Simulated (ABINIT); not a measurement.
# BIr (P-6m2) in ABINIT: reference runs, part 2 of 2

ABINIT 10.8.3 (patched build). Earlier steps stand in the parts before.

## Step 3: Single point, PBE (atoms moved at random, drawn with an rms of 0.05 Å)

run.abi reads:

```
pp_dirpath "./"
pseudos "Ir.GGA_PBE-JTH.xml, B.GGA_PBE-JTH.xml"

acell 3*1.0 Angstrom
rprim
     3.0421080792     0.0000000000     0.0000000000
    -1.5210540396     2.6345428776     0.0000000000
     0.0000000000     0.0000000000     2.7029723100
ntypat 2
znucl 77 5
natom 2
typat 1 2
xcart
     2.9491380638     1.7130344311     0.0646759435
    -0.0457255663    -0.0165686627     2.5748299127
chkprim 0
chksymtnons 0
tolsym 1.0e-6

ecut 435.382180 eV
pawecutdg 32.0

kptopt 1
ngkpt 10 10 10
nshiftk 1
shiftk 0.0 0.0 0.0

ixc 11

nband 13
occopt 3
tsmear 0.05 eV

nstep 100
tolvrs 1.0e-9

iomode 3
prtwf 0
prteig 0
prtebands 0
enunit 1
prtden 1
prtvha 1
prtvclmb 1
prtpot 1
```

Potentials or basis: JTH PAW PBE v2.0.

Started as:

```console
> abinit run.abi > log 2>&1
```

run.abo:

```text
.Version 10.8.3 of ABINIT
 Symmetries : space group P1 (#  1); Bravais aP (primitive triclinic)
================================================================================
 Values of the parameters that define the memory need of the present run
     intxc =       0    ionmov =       0      iscf =      17    lmnmax =      18
     lnmax =       6     mgfft =      24  mpssoang =       3    mqgrid =    3001
     natom =       2  nloc_mem =       2    nspden =       1   nspinor =       1
    nsppol =       1      nsym =       1    n1xccc =       1    ntypat =       2
    occopt =       3   xclevel =       2
       mpw =         458          nfft =       11520          nkpt =         504
 PAW method is used; the additional fine FFT grid is defined by:
   mgfftf=        30    nfftf =     27000
================================================================================
================================================================================

--------------------------------------------------------------------------------
------------- Echo of variables that govern the present computation ------------
--------------------------------------------------------------------------------
 -outvars: echo values of preprocessed input variables --------
            acell      1.8897261259E+00  1.8897261259E+00  1.8897261259E+00 Bohr
              amu      1.92220000E+02  1.08110000E+01
          chkprim           0
      chksymtnons           0
             ecut      1.60000000E+01 Hartree
           enunit           1
                       outvar_i_n : Printing only first  50 k-points.
              ixc          11
                       outvar_i_n : Printing only first  50 k-points.
         kptrlatt       10    0    0      0   10    0      0    0   10
          kptrlen      5.10787739E+01
            natom           2
            nband          13
            ngfft          24      24      20
          ngfftdg          30      30      30
             nkpt         504
            nstep         100
             nsym           1
           ntypat           2
                       prtocc : prtvol=0, do not print more k-points.
           occopt           3
        pawecutdg      3.20000000E+01 Hartree
         pawxcdev           0
        prtebands           0
           prteig           0
           prtpot           1
         prtvclmb           1
           prtvha           1
            prtwf           0
            rprim      3.0421080792E+00  0.0000000000E+00  0.0000000000E+00
                      -1.5210540396E+00  2.6345428776E+00  0.0000000000E+00
[... 159 lines left out ...]
              =  1.000000000000  1.000000000000  1.000000000000 angstroms
 Fermi (or HOMO) energy (eV) =  12.63322   Average Vxc (eV)= -12.64907
 Eigenvalues (   eV  ) for nkpt= 504  k points:
 kpt#   1, nband= 13, wtk=  0.00100, kpt=  0.0000  0.0000  0.0000 (reduced coord)
 -37.18043  -37.04074  -36.98875   -0.60954    6.24280    7.52872    7.65323   11.48872
  11.64414   15.32461   17.85854   18.21965   18.60274
 prteigrs : prtvol=0 or 1, do not print more k-points.

--- !EnergyTerms
iteration_state     : {dtset: 1, }
comment             : Components of total free energy in Hartree
kinetic             :  1.13124629688785E+01
hartree             :  1.14692682022780E+01
xc                  : -4.73906639453000E+00
Ewald energy        : -6.94006440205807E+01
psp_core            :  4.83305242736584E+00
local_psp           : -4.11000823723806E+01
PAW spherical_terms :  7.70357062583642E+00
internal            : -7.99214385631326E+01
'-kT*entropy'       : -3.31973205556015E-04
total_energy        : -7.99217705363382E+01
total_energy_eV     : -2.17478216752696E+03
...

--- !EnergyTermsDC
iteration_state     : {dtset: 1, }
comment             : '"Double-counting" decomposition of free energy'
band_energy         : -4.87954816421415E+00
Ewald energy        : -6.94006440205807E+01
psp_core            :  4.83305242736584E+00
xc_dc               : -1.03748090782015E+01
PAW spherical_terms : -9.94968928684461E-02
internal            : -7.99214457284990E+01
'-kT*entropy'       : -3.31973205556015E-04
total_energy_dc     : -7.99217777017046E+01
total_energy_dc_eV  : -2.17478236250651E+03
...

--- !EnergyTermsWithPAWCore
iteration_state     : {dtset: 1, }
comment             : 'Components of total free energy, including PAW core contributions'
Total energy        : -1.78527512553186E+04
Total energy DC     : -1.78527512624840E+04
Total energy (eV)   : -4.85798109961897E+05
Total energy DC (eV): -4.85798110156877E+05
...

 Cartesian components of stress tensor (hartree/bohr^3)
  sigma(1 1)= -6.95808008E-06  sigma(3 2)= -6.72688963E-06
  sigma(2 2)= -1.39815383E-04  sigma(3 1)= -1.10343777E-05
  sigma(3 3)= -1.75709078E-04  sigma(2 1)=  1.12968679E-04

-Cartesian components of stress tensor (GPa)         [Pressure=  3.1626E+00 GPa]
- sigma(1 1)= -2.04713784E-01  sigma(3 2)= -1.97911926E-01
- sigma(2 2)= -4.11351059E+00  sigma(3 1)= -3.24642600E-01
- sigma(3 3)= -5.16953954E+00  sigma(2 1)=  3.32365329E+00

== END DATASET(S) ==============================================================
================================================================================

 -outvars: echo values of variables after computation  --------
            acell      1.8897261259E+00  1.8897261259E+00  1.8897261259E+00 Bohr
           etotal     -7.9921777702E+01
            fcart     -1.2824444503E-02 -7.4527893276E-03 -2.8404885093E-03
                       1.2824444503E-02  7.4527893276E-03  2.8404885093E-03
            rprim      3.0421080792E+00  0.0000000000E+00  0.0000000000E+00
                      -1.5210540396E+00  2.6345428776E+00  0.0000000000E+00
                       0.0000000000E+00  0.0000000000E+00  2.7029723100E+00
           strten     -6.9580800818E-06 -1.3981538314E-04 -1.7570907774E-04
                      -6.7268896342E-06 -1.1034377684E-05  1.1296867926E-04
           xangst      1.5606166541E+00  9.0649878182E-01  3.4225035371E-02
                      -2.4196927625E-02 -8.7677587100E-03  1.3625413108E+00
             xred      6.8504599954E-01  3.4408199977E-01  1.2661999993E-02
                      -9.6179999904E-03 -3.3280000051E-03  5.0408999966E-01
 Calculation completed.
```

Run time: 71 s. Hardware: 1 thread of Arm Neoverse V2, shared host; peak memory 0.2 GiB.

What came out:

- Free energy: -2174.7824 eV
- Pressure: 3.2 GPa
- Largest force: 0.777 eV/Å
- Band gap on the k mesh: none (metal or under the smearing width)

Forces on the atoms (eV/Å):
```
Ir  -0.659 -0.383 -0.146
B    0.659  0.383  0.146
```

Stress tensor (GPa, compression positive):
```
 0.20 -3.32  0.32
-3.32  4.11  0.20
 0.32  0.20  5.17
```

Levels at points of the mesh, in eV from the Fermi level:
```tsv
k point	band 7	band 8	band 9	band 10	band 11	band 12
(0.00, 0.00, 0.00)	-4.98	-1.14	-0.99	2.69	5.23	5.59
(0.50, 0.00, 0.00)	-3.60	-1.74	-1.50	0.50	1.12	5.59
(0.00, 0.50, 0.00)	-3.91	-1.56	-1.38	0.29	0.97	5.59
(0.50, 0.50, 0.00)	-3.91	-1.56	-1.39	0.29	0.97	5.59
(0.00, 0.00, 0.50)	-4.19	-3.40	-3.34	1.69	4.12	5.10
(0.50, 0.00, 0.50)	-3.47	-0.72	-0.61	0.47	5.58	5.70
(0.00, 0.50, 0.50)	-3.32	-1.11	-0.59	0.45	5.59	5.83
(0.50, 0.50, 0.50)	-3.32	-1.11	-0.59	0.45	5.59	5.83
```

Caveat: the atomic spheres overlap.
